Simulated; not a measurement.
# Ga2TeO3: one candidate of a structure search

Aim: relax a trial structure of Ga2TeO3 and see where it ends.

Program: an electronic-structure code. Level of theory: DFT PBE, scalar-relativistic, plane waves, PAW. These are calculated values, not measurements.

1 further run of the same task is left out (it didn't finish).

## (1) The system as given

It takes space group Cmmm (No. 65, orthorhombic). Conventional cell: a = 4.169 Å, b = 12.148 Å, c = 3.719 Å, α = 90.00°, β = 90.00°, γ = 90.00°. Around Ga (site symmetry m2m) lie 4 O at 2.00 to 2.09 Å. Te (site symmetry mmm) is surrounded by 8 O at 2.78 to 2.79 Å. O (site symmetry m2m) has 3 Ga at 2.00 to 2.09 Å as nearest neighbours. O (site symmetry mmm) is surrounded by 2 Ga at 2.01 Å.

As a file:

```cif
data_structure
_symmetry_space_group_name_H-M 'Cmmm'
_symmetry_Int_Tables_number 65
_cell_length_a 4.1694
_cell_length_b 12.1482
_cell_length_c 3.7189
_cell_angle_alpha 90.000
_cell_angle_beta 90.000
_cell_angle_gamma 90.000
_cell_volume 188.36
loop_
_atom_site_label
_atom_site_type_symbol
_atom_site_symmetry_multiplicity
_atom_site_Wyckoff_symbol
_atom_site_fract_x
_atom_site_fract_y
_atom_site_fract_z
_atom_site_occupancy
Ga1 Ga 4 i 0.00000 0.33478 0.00000 1
Te1 Te 2 d 0.00000 0.00000 0.50000 1
O1 O 4 i 0.50000 0.32974 0.00000 1
O2 O 2 b 0.50000 0.00000 0.00000 1
```

A structure generator made this guess: species swapped into a database cell of SrCu2O3 (Cmmm, No. 65), with Te on the Sr sites and Ga on the Cu sites. Lengths come from tabulated atomic sizes and are only a guess.

## (2) Probe: one point on a coarse mesh

input.yaml

```yaml
crystal:
  lattice:
    - [2.08470963, -6.07408101, 0.0]
    - [2.08470963, 6.07408101, 0.0]
    - [0.0, 0.0, 3.71885827]
  atoms:
    - { symbol: Ga, position: [0.66521986, 0.33478014, 0.0] }
    - { symbol: Ga, position: [0.33478014, 0.66521986, 0.0] }
    - { symbol: Te, position: [0.0, 0.0, 0.5] }
    - { symbol: O, position: [0.17026453, 0.82973547, 0.0] }
    - { symbol: O, position: [0.82973547, 0.17026453, 0.0] }
    - { symbol: O, position: [0.5, 0.5, 0.0] }
basis:
  ecutwfc: 420
kpoints:
  mp_grid: { grid: [4, 4, 6] }
hamiltonian:
  xc: pbe
scf:
  occupations: { method: gaussian, width: 0.1 }
  lower_state_search: "off"
output:
  forces: true
  stress: true
  eigenvalues: true
```

Started as:

```bash
> dft run input.yaml --threads 1 --pin off --max-ram 2560MiB --backend cpu --events-out ev --progress --plain --runs-dir out
```

The log of the run (excerpt; [...] marks lines left out):

```text
Warning: RAYON_NUM_THREADS=1 ignored (pool sized by the plan → 1); use --threads N
[...]
Pseudopotentials: kind: paw
Pseudopotential: Ga, paw, valence charge 13, recommended cutoff 420 eV (normal), Ga.paw
Pseudopotential: Te, paw, valence charge 16, recommended cutoff 420 eV (normal), Te.paw
Pseudopotential: O, paw, valence charge 6, recommended cutoff 420 eV (normal), O.paw
Functional definition: PBE
[...]
Crystal: 6 atoms, lattice volume = 94.182 Å³
Basis set: ecut = 420 eV, 1843 PW (Γ), exchange–correlation on 90×90×50 points (8 copies of the dense FFT grid, shifted against one another)
Bands: 36, of which v1, the nominal top of the filled ones, is band 30 counted from 1 (29 counted from 0)
Symmetry: 8 space group operations
[...]
SCF converged after 8 iterations
Free energy (F): -16243.846221 eV
[...]
E sigma→0 (E₀):  -16243.838320 eV
Entropy (-TS):   -0.015801 eV (-2.633 meV/atom)
Fermi energy:    8.852291 eV
[...]
--- Forces (eV/Å), atoms counted from 1 ---
  atom   1  Ga     0.00000000     0.73617729     0.00000000
  atom   2  Ga     0.00000000    -0.73617729     0.00000000
  atom   3  Te    -0.00000000     0.00000000     0.00000000
  atom   4  O      0.00000000    -1.85275556     0.00000000
  atom   5  O      0.00000000     1.85275556     0.00000000
  atom   6  O      0.00000000     0.00000000     0.00000000
[...]
--- Stress (GPa, compression-positive) ---
       -7.390909       0.000000       0.000000
        0.000000      -4.980073       0.000000
        0.000000       0.000000       4.871754
  P = ⅓ Tr σ = -2.4997 GPa (-24.997 kbar)
--- Band table (eV; the first three rows and the last of 28) ---
[...]
```

It took 4.9 s on 1 thread of AMD EPYC 7R43 (Zen 3), shared host; peak memory 0.47 GiB.

Read-out: pressure -2.5 GPa, largest force 1.85 eV/Å, gap on this mesh none (metal). A cheap, loose relaxation comes first.

## (3) Coarse relaxation

input.yaml, as its differences from that of step 2:

```diff
@@ -25 +25,6 @@
   eigenvalues: true
+relax:
+  adjacent_minimum: "off"
+  f_tol: 0.04
+  max_steps: 70
+  cell: { stress_tol: 0.4 }
```

Started as:

```bash
> dft run input.yaml --threads 1 --pin off --max-ram 2560MiB --backend cpu --events-out ev --progress --plain --runs-dir out
```

The log of the run:

```text
Warning: RAYON_NUM_THREADS=1 ignored (pool sized by the plan → 1); use --threads N
Engine: dft, x86_64-unknown-linux-gnu
Pseudopotentials: kind: paw
Pseudopotential: Ga, paw, valence charge 13, recommended cutoff 420 eV (normal), Ga.paw
Pseudopotential: Te, paw, valence charge 16, recommended cutoff 420 eV (normal), Te.paw
Pseudopotential: O, paw, valence charge 6, recommended cutoff 420 eV (normal), O.paw
Functional definition: PBE
  parameter kappa = 0.804
  parameter beta = 0.06672455060314922
  exchange = pbe_x(kappa = kappa, mu = beta*pi^2/3)
  correlation = pbe_c(beta = beta)
Crystal: 6 atoms, lattice volume = 94.182 Å³
Basis set: ecut = 420 eV, 1843 PW (Γ), exchange–correlation on 90×90×50 points (8 copies of the dense FFT grid, shifted against one another)
Bands: 36, of which v1, the nominal top of the filled ones, is band 30 counted from 1 (29 counted from 0)
Symmetry: 8 space group operations
Space group: Cmmm (ITA 65), of the structure as read, at distance tolerance 4.5e-5 Å
k-points: 28 of 96
Non-local potential: Ga, projectors of the file, l = 0: 2, l = 1: 2, l = 2: 3, l = 3: 1
Non-local potential: Te, projectors of the file, l = 0: 2, l = 1: 2, l = 2: 2, l = 3: 2
Non-local potential: O, projectors of the file, l = 0: 2, l = 1: 2, l = 2: 1
PAW form: soft (Blöchl's): semilocal exchange-correlation on the pseudo side does not see the compensation charge
PAW one-centre angular grid: Ga, 590 points (default); XC on 64 Gauss nodes
PAW one-centre angular grid: Te, 590 points (default); XC on 64 Gauss nodes
PAW one-centre angular grid: O, 110 points (default); XC on 64 Gauss nodes
Initial density: superposition of atomic densities (neutral atoms: chi_scale 0, normalization atom), corrected by the library's trained network
Initial wavefunctions: pseudopotential atomic-orbital guess
Functional: x = pbe(κ = 0.804, μ = 0.2195149727645171), c = pbe(β = 0.06672455060314922)
SCF iter   1: F=—  HF=-16243.851898 eV  |F-HF|=—  |Δ(HF+E_count)|=         —  Δρ=5.89e-3  dr2=3.09e-2  ethr=1.77e-3  ⟨swp⟩=6.6  Hψ=4472  notcnv=0
preconditioner: auto → LDOS  [metal: Δε(μ)=0.024 eV  Ē_g=13.572 eV  σ=0.100 eV  W_gap=0.13  n_scr=26 (ndim 8)  ℏωp=27.1 eV  f_vac=0.037  D(μ)=2.86/eV (n_scr^D=26)  β→1.0]
SCF iter   2: F=—  HF=-16243.847015 eV  |F-HF|=—  |Δ(HF+E_count)|=   4.88e-3  Δρ=2.41e-3  dr2=4.05e-3  ethr=5.14e-5  ⟨swp⟩=2.2  Hψ=1726  notcnv=0  defer=11
SCF iter   3: F=—  HF=-16243.846462 eV  |F-HF|=—  |Δ(HF+E_count)|=   5.53e-4  Δρ=9.55e-4  dr2=1.15e-3  ethr=6.75e-6  ⟨swp⟩=2.1  Hψ=1667  notcnv=0  defer=11
SCF iter   4: F=—  HF=-16243.846282 eV  |F-HF|=—  |Δ(HF+E_count)|=   1.81e-4  Δρ=4.86e-4  dr2=2.38e-4  ethr=1.92e-6  ⟨swp⟩=2.0  Hψ=1530  notcnv=0  defer=11
SCF iter   5: F=—  HF=-16243.846246 eV  |F-HF|=—  |Δ(HF+E_count)|=   3.56e-5  Δρ=1.95e-4  dr2=3.89e-5  ethr=3.97e-7  ⟨swp⟩=2.1  Hψ=1415  notcnv=0  defer=11
SCF iter   6: F=—  HF=-16243.846220 eV  |F-HF|=—  |Δ(HF+E_count)|=   2.61e-5  Δρ=5.30e-5  dr2=2.25e-6  ethr=6.48e-8  ⟨swp⟩=2.1  Hψ=1536  notcnv=0  defer=11
SCF iter   7: F=—  HF=-16243.846221 eV  |F-HF|=—  |Δ(HF+E_count)|=   3.75e-7  Δρ=1.69e-5  dr2=2.57e-7  ethr=3.75e-9  ⟨swp⟩=3.0  Hψ=1683  notcnv=0  defer=11
SCF iter   8: F=-16243.846221 eV  HF=-16243.846221 eV  |F-HF|=2.70e-9  |Δ(HF+E_count)|=   5.44e-8  Δρ=3.28e-6  dr2=9.67e-9  ethr=1.67e-10  ⟨swp⟩=8.7  Hψ=4255  notcnv=0
SCF 1 converged in 8 iterations: F = -16243.846221 eV  dr2 = 9.67e-9
relax step   1: F+E_penalty+E_count = -16243.84622061 eV  Δ(F+E_penalty+E_count) = +0.000e0 eV  max|allowed force component| = 1.853e0 eV/Å  Δτ_max = 0.0000 Å  P = -2.500 GPa  Ω = 94.182 Å³  (8 SCF iters, dr2 threshold 1.00e-7 eV, accepted)
[... from here on, the SCF cycles and remarks between the steps are left out ...]
relax step   2: F+E_penalty+E_count = -16244.54270357 eV  Δ(F+E_penalty+E_count) = -6.965e-1 eV  max|allowed force component| = 1.403e0 eV/Å  Δτ_max = 0.1457 Å  P = -4.959 GPa  Ω = 99.156 Å³  energy of the carried Pulay correction = -1.299e-2 eV  (8 SCF iters, dr2 threshold 6.00e-7 eV, accepted)
relax step   3: F+E_penalty+E_count = -16244.98625485 eV  Δ(F+E_penalty+E_count) = -4.436e-1 eV  max|allowed force component| = 1.412e0 eV/Å  Δτ_max = 0.1442 Å  P = +2.128 GPa  Ω = 96.448 Å³  energy of the carried Pulay correction = -6.003e-3 eV  (7 SCF iters, dr2 threshold 6.00e-7 eV, accepted)
relax step   4: F+E_penalty+E_count = -16245.26646705 eV  Δ(F+E_penalty+E_count) = -2.802e-1 eV  max|allowed force component| = 5.510e-1 eV/Å  Δτ_max = 0.0452 Å  P = +0.280 GPa  Ω = 98.815 Å³  energy of the carried Pulay correction = -1.212e-2 eV  (8 SCF iters, dr2 threshold 6.00e-7 eV, accepted)
relax step   5: F+E_penalty+E_count = -16245.46274739 eV  Δ(F+E_penalty+E_count) = -1.963e-1 eV  max|allowed force component| = 3.128e-1 eV/Å  Δτ_max = 0.0356 Å  P = +1.977 GPa  Ω = 98.883 Å³  energy of the carried Pulay correction = -1.230e-2 eV  (8 SCF iters, dr2 threshold 6.00e-7 eV, accepted)
relax step   6: F+E_penalty+E_count = -16245.49180238 eV  Δ(F+E_penalty+E_count) = -2.905e-2 eV  max|allowed force component| = 1.334e-1 eV/Å  Δτ_max = 0.0285 Å  P = +0.107 GPa  Ω = 100.609 Å³  energy of the carried Pulay correction = -1.667e-2 eV  (8 SCF iters, dr2 threshold 6.00e-7 eV, accepted)
relax step   7: F+E_penalty+E_count = -16245.49607754 eV  Δ(F+E_penalty+E_count) = -4.275e-3 eV  max|allowed force component| = 3.805e-2 eV/Å  Δτ_max = 0.0132 Å  P = -0.166 GPa  Ω = 100.584 Å³  energy of the carried Pulay correction = -1.660e-2 eV  (7 SCF iters, dr2 threshold 6.00e-7 eV, accepted)
relax step   8: F+E_penalty+E_count = -16245.49667119 eV  Δ(F+E_penalty+E_count) = -5.936e-4 eV  max|allowed force component| = 2.299e-2 eV/Å  Δτ_max = 0.0019 Å  P = +0.021 GPa  Ω = 100.472 Å³  energy of the carried Pulay correction = -1.632e-2 eV  (6 SCF iters, dr2 threshold 4.05e-7 eV, accepted)
relax step   9: F+E_penalty+E_count = -16245.74189420 eV  Δ(F+E_penalty+E_count) = -2.452e-1 eV  max|allowed force component| = 2.300e-2 eV/Å  Δτ_max = 0.0000 Å  P = +2.686 GPa  Ω = 100.472 Å³  stress off target by 6.26e0 GPa  SCF on the basis re-selected at this cell (its energy is not comparable with the rows above)  (9 SCF iters)
relax step  10: F+E_penalty+E_count = -16245.86691158 eV  Δ(F+E_penalty+E_count) = -1.250e-1 eV  max|allowed force component| = 1.012e-1 eV/Å  Δτ_max = 0.0486 Å  P = +1.346 GPa  Ω = 104.632 Å³  energy of the carried Pulay correction = -1.357e-2 eV  (8 SCF iters, dr2 threshold 6.00e-7 eV, accepted)
relax step  11: F+E_penalty+E_count = -16245.92072801 eV  Δ(F+E_penalty+E_count) = -5.382e-2 eV  max|allowed force component| = 1.232e-1 eV/Å  Δτ_max = 0.0258 Å  P = +1.039 GPa  Ω = 108.152 Å³  energy of the carried Pulay correction = -2.831e-2 eV  (7 SCF iters, dr2 threshold 6.00e-7 eV, accepted)
relax step  12: F+E_penalty+E_count = -16245.92760601 eV  Δ(F+E_penalty+E_count) = -6.878e-3 eV  max|allowed force component| = 1.239e-1 eV/Å  Δτ_max = 0.0434 Å  P = -0.229 GPa  Ω = 111.109 Å³  energy of the carried Pulay correction = -4.290e-2 eV  (7 SCF iters, dr2 threshold 6.00e-7 eV, accepted)
relax step  13: F+E_penalty+E_count = -16245.94193871 eV  Δ(F+E_penalty+E_count) = -1.433e-2 eV  max|allowed force component| = 2.887e-1 eV/Å  Δτ_max = 0.0957 Å  P = +0.313 GPa  Ω = 114.363 Å³  energy of the carried Pulay correction = -6.228e-2 eV  (8 SCF iters, dr2 threshold 6.00e-7 eV, accepted)
relax step  14: F+E_penalty+E_count = -16245.94287750 eV  Δ(F+E_penalty+E_count) = -9.388e-4 eV  max|allowed force component| = 2.157e-1 eV/Å  Δτ_max = 0.0622 Å  P = +0.053 GPa  Ω = 116.308 Å³  energy of the carried Pulay correction = -7.322e-2 eV  (7 SCF iters, dr2 threshold 6.00e-7 eV, accepted)
relax step  15: F+E_penalty+E_count = -16245.98562446 eV  Δ(F+E_penalty+E_count) = -4.275e-2 eV  max|allowed force component| = 1.163e-1 eV/Å  Δτ_max = 0.0132 Å  P = +0.636 GPa  Ω = 113.371 Å³  energy of the carried Pulay correction = -5.605e-2 eV  (7 SCF iters, dr2 threshold 6.00e-7 eV, accepted)
relax step  16: F+E_penalty+E_count = -16245.98075207 eV  Δ(F+E_penalty+E_count) = +4.872e-3 eV  max|allowed force component| = 5.448e-2 eV/Å  Δτ_max = 0.0006 Å  P = -0.370 GPa  Ω = 114.952 Å³  energy of the carried Pulay correction = -6.500e-2 eV  (6 SCF iters, dr2 threshold 6.00e-7 eV, accepted)
relax step  17: F+E_penalty+E_count = -16245.98413610 eV  Δ(F+E_penalty+E_count) = -3.384e-3 eV  max|allowed force component| = 5.588e-3 eV/Å  Δτ_max = 0.0031 Å  P = +0.022 GPa  Ω = 114.463 Å³  energy of the carried Pulay correction = -6.231e-2 eV  (5 SCF iters, dr2 threshold 6.00e-7 eV, accepted)
relax step  18: F+E_penalty+E_count = -16246.18039811 eV  Δ(F+E_penalty+E_count) = -1.963e-1 eV  max|allowed force component| = 1.952e-2 eV/Å  Δτ_max = 0.0000 Å  P = +1.550 GPa  Ω = 114.463 Å³  stress off target by 2.83e0 GPa  SCF on the basis re-selected at this cell (its energy is not comparable with the rows above)  (8 SCF iters)
relax step  19: F+E_penalty+E_count = -16246.24773563 eV  Δ(F+E_penalty+E_count) = -6.734e-2 eV  max|allowed force component| = 1.817e-1 eV/Å  Δτ_max = 0.0658 Å  P = +1.353 GPa  Ω = 118.819 Å³  energy of the carried Pulay correction = -1.216e-2 eV  (7 SCF iters, dr2 threshold 6.00e-7 eV, accepted)
relax step  20: F+E_penalty+E_count = -16246.25801601 eV  Δ(F+E_penalty+E_count) = -1.028e-2 eV  max|allowed force component| = 1.612e-1 eV/Å  Δτ_max = 0.0546 Å  P = +0.185 GPa  Ω = 124.872 Å³  energy of the carried Pulay correction = -3.423e-2 eV  (7 SCF iters, dr2 threshold 6.00e-7 eV, accepted)
relax step  21: F+E_penalty+E_count = -16246.25654568 eV  Δ(F+E_penalty+E_count) = +1.470e-3 eV  max|allowed force component| = 4.614e-2 eV/Å  Δτ_max = 0.0115 Å  P = -0.011 GPa  Ω = 126.008 Å³  energy of the carried Pulay correction = -3.922e-2 eV  (7 SCF iters, dr2 threshold 6.00e-7 eV, accepted)
relax step  22: F+E_penalty+E_count = -16246.25612952 eV  Δ(F+E_penalty+E_count) = +4.162e-4 eV  max|allowed force component| = 3.873e-2 eV/Å  Δτ_max = 0.0043 Å  P = +0.047 GPa  Ω = 126.113 Å³  energy of the carried Pulay correction = -3.968e-2 eV  (6 SCF iters, dr2 threshold 1.33e-7 eV, accepted)
relax step  23: F+E_penalty+E_count = -16246.31229439 eV  Δ(F+E_penalty+E_count) = -5.616e-2 eV  max|allowed force component| = 3.273e-2 eV/Å  Δτ_max = 0.0000 Å  P = +0.258 GPa  Ω = 126.113 Å³  stress off target by 6.54e-1 GPa  SCF on the basis re-selected at this cell (its energy is not comparable with the rows above)  (8 SCF iters)
relax step  24: F+E_penalty+E_count = -16246.31389223 eV  Δ(F+E_penalty+E_count) = -1.598e-3 eV  max|allowed force component| = 2.732e-2 eV/Å  Δτ_max = 0.0235 Å  P = +0.257 GPa  Ω = 128.321 Å³  energy of the carried Pulay correction = -4.999e-3 eV  (7 SCF iters, dr2 threshold 6.00e-7 eV, accepted)
relax step  25: F+E_penalty+E_count = -16246.31024092 eV  Δ(F+E_penalty+E_count) = +3.651e-3 eV  max|allowed force component| = 3.356e-2 eV/Å  Δτ_max = 0.0185 Å  P = -0.092 GPa  Ω = 130.533 Å³  energy of the carried Pulay correction = -1.054e-2 eV  (7 SCF iters, dr2 threshold 4.86e-7 eV, accepted)
relax step  26: F+E_penalty+E_count = -16246.32191077 eV  Δ(F+E_penalty+E_count) = -1.167e-2 eV  max|allowed force component| = 3.515e-2 eV/Å  Δτ_max = 0.0000 Å  P = -0.060 GPa  Ω = 130.533 Å³  stress off target by 1.87e-1 GPa  SCF on the basis re-selected at this cell (its energy is not comparable with the rows above)  (7 SCF iters)
basis re-selected at this cell: Δ(F+E_penalty+E_count) = -1.167e-2 eV, ΔP = +0.032 GPa vs the last step (what re-selecting the basis moved, of the pressure what is left beyond the Pulay correction that the steps carried, after the strain that the cell walked since its last selection, with what the two solves' SCF thresholds leave and, on support functions, any second-order correction that the steps lacked; it is no measure of the basis error at this ecutwfc). The dense FFT grid was sized anew with the basis: this SCF ran on 60×60×36 points, the steps before it on 54×54×36, so part of this shift can come from that change (see relax.cell in the input reference). This SCF's stress stands 1.87e-1 GPa from its target on what of the cell is left free (relax.cell.stress_tol is 4.00e-1 GPa) and its largest allowed force component is 3.51e-2 eV/Å (relax.f_tol is 4.00e-2 eV/Å): within both
SCF converged after 7 iterations
Free energy (F): -16246.321911 eV
Harris-Foulkes:  -16246.321911 eV  (|F-HF|=5.11e-10)
Internal energy: -16246.306118 eV  (E = F + TS)
E sigma→0 (E₀):  -16246.314015 eV
Entropy (-TS):   -0.015792 eV (-2.632 meV/atom)
Fermi energy:    4.276368 eV
--- Per-component energies (eV) ---
  E_band       = -613.126713
  E_kinetic    = 929.481441
  E_local      = -8877.895698  (includes V_loc(G=0)·N_el)
  E_nonlocal   = 695.130898
  E_hartree    = 4231.662770
  E_xc         = -477.225158
  E_vxc        = -494.113877  (∫ρ·V_xc dr)
  E_paw        = -9125.644375  (= ΣΔE_a)
  E_vpaw       = -1329.062396  (= ΣTr[D̂ρ^β])
  E_aug_tail   = 0.006711  (compensation charges beyond the density's cutoff)
  E_ewald      = -3621.822708
  E_smearing   = -0.015792  (= −TS)
  E_closure    = -0.000000  (closes the sum)
  Σ components = -16246.321911   (vs F -16246.321911, Δ=0.00e0)
--- Forces (eV/Å), atoms counted from 1 ---
  atom   1  Ga    -0.00000000    -0.00990368    -0.00000000
  atom   2  Ga     0.00000000     0.00990368     0.00000000
  atom   3  Te    -0.00000000     0.00000000     0.00000000
  atom   4  O      0.00000000     0.03514905    -0.00000000
  atom   5  O     -0.00000000    -0.03514905     0.00000000
  atom   6  O      0.00000000     0.00000000    -0.00000000
  max |Σ_I F_I| component: 8.67e-19 eV/Å
--- Stress (GPa, compression-positive) ---
       -0.186674       0.000000       0.000000
        0.000000      -0.006788      -0.000000
        0.000000      -0.000000       0.014463
  P = ⅓ Tr σ = -0.0597 GPa (-0.597 kbar)
--- Band table (eV; the first three rows and the last of 28) ---
  k-point 0: bands = ["-32.3645", "-32.3206", "-32.2059", "-32.0878", "-32.0856", "-15.1167", "-14.7708", "-14.6250", "-10.6543", "-10.5681", "-10.5482", "-10.5206", "-10.4839", "-10.3852", "-10.3847", "-10.2490", "-9.9139", "-9.7610", "-6.7529", "-3.0082", "-1.0220", "0.3176", "0.4206", "0.4208", "1.0618", "1.2853", "2.0966", "2.1257", "2.6903", "4.8930", "5.0561", "7.6353", "8.0022", "8.0036", "9.4155", "10.6303"]
[... 3 lines left out ...]
--- Relaxed structure (22 steps of the walk, 22 accepted, 4 SCFs on fresh bases) ---
  F+E_penalty+E_count = -16246.32191077 eV   max|allowed force component| = 3.515e-2 eV/Å   (the final SCF, on the basis selected at the relaxed cell)
  cell:  # Å, volume = 130.5333 Å³
    - [1.5749118108299631, -8.023586529056198, 0.0]
    - [1.5749118108299631, 8.023586529056198, 0.0]
    - [0.0, 0.0, 5.164955064296433]
  atoms:
    - { symbol: Ga, position: [0.6151325746382573, 0.38486742536174273, 0.0] }
    - { symbol: Ga, position: [0.38486742536174273, 0.6151325746382573, 0.0] }
    - { symbol: Te, position: [-3.8079252331798305e-19, 3.8079252331798296e-19, 0.5000000000000001] }
    - { symbol: O, position: [0.1678622865090308, 0.8321377134909692, 0.0] }
    - { symbol: O, position: [0.8321377134909692, 0.1678622865090308, 0.0] }
    - { symbol: O, position: [0.5, 0.5, 0.0] }
```

Wall time 3 min (1 thread of AMD EPYC 7R43 (Zen 3), shared host); peak memory 0.59 GiB.

Relaxation path:

| step | E - E(step 1) (eV/cell) | largest force component (eV/Å) | pressure (GPa) | volume (Å³) |
| --- | --- | --- | --- | --- |
| 1 | 0.0000 | 1.8528 | -2.50 | 94.18 |
| 2 | -0.6965 | 1.4026 | -4.96 | 99.16 |
| 3 | -1.1400 | 1.4117 | 2.13 | 96.45 |
| 4 | -1.4202 | 0.5510 | 0.28 | 98.81 |
| 5 | -1.6165 | 0.3128 | 1.98 | 98.88 |
| 6 | -1.6456 | 0.1334 | 0.11 | 100.61 |
| 7 | -1.6499 | 0.0381 | -0.17 | 100.58 |
| 8 | -1.6505 | 0.0230 | 0.02 | 100.47 |
| 9 | -1.8957 | 0.0230 | 2.69 | 100.47 |
| 10 | -2.0207 | 0.1012 | 1.35 | 104.63 |
| 11 | -2.0745 | 0.1232 | 1.04 | 108.15 |
| 12 | -2.0814 | 0.1239 | -0.23 | 111.11 |
| 13 | -2.0957 | 0.2887 | 0.31 | 114.36 |
| 14 | -2.0967 | 0.2157 | 0.05 | 116.31 |
| 15 | -2.1394 | 0.1163 | 0.64 | 113.37 |
| 16 | -2.1345 | 0.0545 | -0.37 | 114.95 |
| 17 | -2.1379 | 0.0056 | 0.02 | 114.46 |
| 18 | -2.3342 | 0.0195 | 1.55 | 114.46 |
| 19 | -2.4015 | 0.1817 | 1.35 | 118.82 |
| 20 | -2.4118 | 0.1612 | 0.18 | 124.87 |
| 21 | -2.4103 | 0.0461 | -0.01 | 126.01 |
| 22 | -2.4099 | 0.0387 | 0.05 | 126.11 |
| 23 | -2.4661 | 0.0327 | 0.26 | 126.11 |
| 24 | -2.4677 | 0.0273 | 0.26 | 128.32 |
| 25 | -2.4640 | 0.0336 | -0.09 | 130.53 |
| 26 | -2.4757 | 0.0351 | -0.06 | 130.53 |

Step 1 is the start. Steps 9, 18, 23, 26 each repeat the geometry before them on a plane-wave basis chosen anew, so the energy can jump there without any move. The walk judges its steps with a correction for the finite basis (Pulay term) that this column leaves out, so accepted steps can climb here and lower ones be refused.

Lengths and angles in the start's conventional setting:

|  | before | after | change |
| --- | --- | --- | --- |
| a (Å) | 4.169 | 3.150 | -24.5 % |
| b (Å) | 12.148 | 16.047 | +32.1 % |
| c (Å) | 3.719 | 5.165 | +38.9 % |
| volume (Å³/atom) | 15.70 | 21.76 | +38.6 % |
| shortest distance (Å) | 1.999 | 1.788 | -10.5 % |
| space group (0.01 Å) | Cmmm | Cmmm | same |

The end holds layers, chains or molecules that no bond joins, and this functional has no dispersion term, so the space between them comes out too large.

The run keeps the 8 symmetry operations of the start, so it could not have lowered the symmetry.

(Part 1 of 4 ends here.)
